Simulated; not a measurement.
# Ge2Sb2Te5: S on a Te site

What does S on a Te site do to the electrons of Ge2Sb2Te5 (Cm host)? The defect is relaxed in a supercell and its densities are compared with the perfect crystal's.

Method: DFT PBE, scalar-relativistic, plane waves, PAW.

**1. Starting point**

The structure is monoclinic, space group Cm (No. 8). The conventional cell has a = 13.678 Å, b = 6.132 Å, c = 9.672 Å, α = 90.00°, β = 134.93°, γ = 90.00°. Ge (site symmetry m) is surrounded by 6 Te at 2.85 to 3.20 Å. Ge (site symmetry m) is surrounded by 6 Te at 2.82 to 3.19 Å. Sb (site symmetry m) is surrounded by 6 Te at 2.98 to 3.20 Å. Sb (site symmetry m) is surrounded by 6 Te at 2.95 to 3.19 Å. Around Te (site symmetry m) lie 3 Sb at 2.98 to 3.07 Å and 2 Ge at 3.05 to 3.20 Å. Around Te (site symmetry m) lie 2 Ge at 2.95 to 3.00 Å and 2 Sb at 3.02 to 3.06 Å. Around Te (site symmetry m) lie 3 Ge at 2.82 to 3.07 Å and 2 Sb at 3.14 to 3.19 Å. Te (site symmetry m) is surrounded by 2 Sb at 2.95 to 3.20 Å and 3 Ge at 3.07 to 3.08 Å. Only part of the 9 independent sites is listed.

As a file:

```
CELL_PARAMETERS angstrom
6.84730 0.00000 6.84761
-6.83098 6.13201 6.84761
-6.83098 -6.13201 6.84761
ATOMIC_POSITIONS crystal
Ge 0.49734 0.75685 0.75685
Ge 0.49734 0.25685 0.25685
Ge 0.99734 0.75685 0.25685
Ge 0.99734 0.25685 0.75685
Ge 0.28429 0.95177 0.95177
Ge 0.28429 0.45177 0.45177
Ge 0.78429 0.95177 0.45177
Ge 0.78429 0.45177 0.95177
Sb 0.11187 0.15274 0.15274
Sb 0.11187 0.65274 0.65274
Sb 0.61187 0.15274 0.65274
Sb 0.61187 0.65274 0.15274
Sb 0.40171 0.34308 0.84308
Sb 0.40171 0.84308 0.34308
Sb 0.90171 0.34308 0.34308
Sb 0.90171 0.84308 0.84308
Te 0.39996 0.09858 0.09858
Te 0.39996 0.59858 0.59858
Te 0.89996 0.09858 0.59858
Te 0.89996 0.59858 0.09858
Te 0.20652 0.80164 0.80164
Te 0.20652 0.30164 0.30164
Te 0.70652 0.80164 0.30164
Te 0.70652 0.30164 0.80164
Te 0.00832 0.99906 0.99906
Te 0.00832 0.49906 0.49906
Te 0.50832 0.99906 0.49906
Te 0.50832 0.49906 0.99906
Te 0.29529 0.70041 0.20041
Te 0.29529 0.20041 0.70041
Te 0.79529 0.70041 0.70041
Te 0.79529 0.20041 0.20041
Te 0.09470 0.89587 0.39587
Te 0.09470 0.39587 0.89587
Te 0.59470 0.89587 0.89587
Te 0.59470 0.39587 0.39587
```

The runs take a perfect supercell of 36 atoms; the defect goes to fractional position (0.400, 0.099, 0.099).

**2. The perfect supercell**

Contents of input.yaml:

```yaml
crystal:
  lattice:
    - [6.847295, 0.0, 6.847609]
    - [-6.830977, 6.132012, 6.847609]
    - [-6.830977, -6.132012, 6.847609]
  atoms:
    - { symbol: Ge, position: [0.497343, 0.756851, 0.756851] }
    - { symbol: Ge, position: [0.497343, 0.256851, 0.256851] }
    - { symbol: Ge, position: [0.997343, 0.756851, 0.256851] }
    - { symbol: Ge, position: [0.997343, 0.256851, 0.756851] }
    - { symbol: Ge, position: [0.284287, 0.951771, 0.951771] }
    - { symbol: Ge, position: [0.284287, 0.451771, 0.451771] }
    - { symbol: Ge, position: [0.784287, 0.951771, 0.451771] }
    - { symbol: Ge, position: [0.784287, 0.451771, 0.951771] }
    - { symbol: Sb, position: [0.11187, 0.152741, 0.152741] }
    - { symbol: Sb, position: [0.11187, 0.652741, 0.652741] }
    - { symbol: Sb, position: [0.61187, 0.152741, 0.652741] }
    - { symbol: Sb, position: [0.61187, 0.652741, 0.152741] }
    - { symbol: Sb, position: [0.401708, 0.343082, 0.843082] }
    - { symbol: Sb, position: [0.401708, 0.843082, 0.343082] }
    - { symbol: Sb, position: [0.901708, 0.343082, 0.343082] }
    - { symbol: Sb, position: [0.901708, 0.843082, 0.843082] }
    - { symbol: Te, position: [0.399959, 0.098579, 0.098579] }
    - { symbol: Te, position: [0.399959, 0.598579, 0.598579] }
    - { symbol: Te, position: [0.899959, 0.098579, 0.598579] }
    - { symbol: Te, position: [0.899959, 0.598579, 0.098579] }
    - { symbol: Te, position: [0.206519, 0.801642, 0.801642] }
    - { symbol: Te, position: [0.206519, 0.301642, 0.301642] }
    - { symbol: Te, position: [0.706519, 0.801642, 0.301642] }
    - { symbol: Te, position: [0.706519, 0.301642, 0.801642] }
    - { symbol: Te, position: [0.008324, 0.999056, 0.999056] }
    - { symbol: Te, position: [0.008324, 0.499056, 0.499056] }
    - { symbol: Te, position: [0.508324, 0.999056, 0.499056] }
    - { symbol: Te, position: [0.508324, 0.499056, 0.999056] }
    - { symbol: Te, position: [0.295288, 0.700412, 0.200412] }
    - { symbol: Te, position: [0.295288, 0.200412, 0.700412] }
    - { symbol: Te, position: [0.795288, 0.700412, 0.700412] }
    - { symbol: Te, position: [0.795288, 0.200412, 0.200412] }
    - { symbol: Te, position: [0.094702, 0.895866, 0.395866] }
    - { symbol: Te, position: [0.094702, 0.395866, 0.895866] }
    - { symbol: Te, position: [0.594702, 0.895866, 0.895866] }
    - { symbol: Te, position: [0.594702, 0.395866, 0.395866] }
basis:
  ecutwfc: 420
  fft_grid_basis: typed
kpoints:
  mp_grid: { grid: [1, 1, 1] }
hamiltonian:
  xc: pbe
  pseudopotentials: { kind: paw }
scf:
  occupations: { method: gaussian, width: 0.05 }
output:
  forces: true
  stress: false
  eigenvalues: true
  bader: false
  write_density: true
  volumetric_format: npy
```

Started as:

```sh
$ dft run input.yaml --threads 8 --pin off --max-ram 16384MiB --backend cpu --events-out ev --progress --plain --runs-dir out
```

Log, shortened:

```text
Warning: RAYON_NUM_THREADS=8 ignored (pool sized by the plan → 8); use --threads N
[...]
Pseudopotentials: kind: paw
Pseudopotential: Ge, paw, valence charge 14, recommended cutoff 420 eV (normal), Ge.paw
Pseudopotential: Sb, paw, valence charge 15, recommended cutoff 420 eV (normal), Sb.paw
Pseudopotential: Te, paw, valence charge 16, recommended cutoff 420 eV (normal), Te.paw
Functional definition: PBE
[...]
Crystal: 36 atoms, lattice volume = 1148.691 Å³
Basis set: ecut = 420 eV, 22449 PW (Γ), exchange–correlation on 144×160×160 points (8 copies of the dense FFT grid, shifted against one another)
Bands: 332, of which v1, the nominal top of the filled ones, is band 276 counted from 1 (275 counted from 0)
[...]
SCF converged after 10 iterations
Free energy (F): -225834.754709 eV
[...]
E sigma→0 (E₀):  -225834.754664 eV
Entropy (-TS):   -0.000090 eV (-0.002 meV/atom)
Fermi energy:    8.173293 eV
[...]
--- Forces (eV/Å), atoms counted from 1 ---
  atom   1  Ge    -0.09860531    -0.00000000     0.44143433
  atom   2  Ge    -0.09860531    -0.00000000     0.44143433
  atom   3  Ge    -0.09860531    -0.00000000     0.44143433
  atom   4  Ge    -0.09860531    -0.00000000     0.44143433
  atom   5  Ge    -0.07472759    -0.00000000     0.08806465
  atom   6  Ge    -0.07472759    -0.00000000     0.08806465
  atom   7  Ge    -0.07472759    -0.00000000     0.08806465
  atom   8  Ge    -0.07472759    -0.00000000     0.08806465
[...]
--- Band table (eV) ---
[...]
```

It took 6.2 s on 8 threads of Arm Neoverse V1, shared host; peak memory 1.5 GiB.

[end of part 1 of 4]
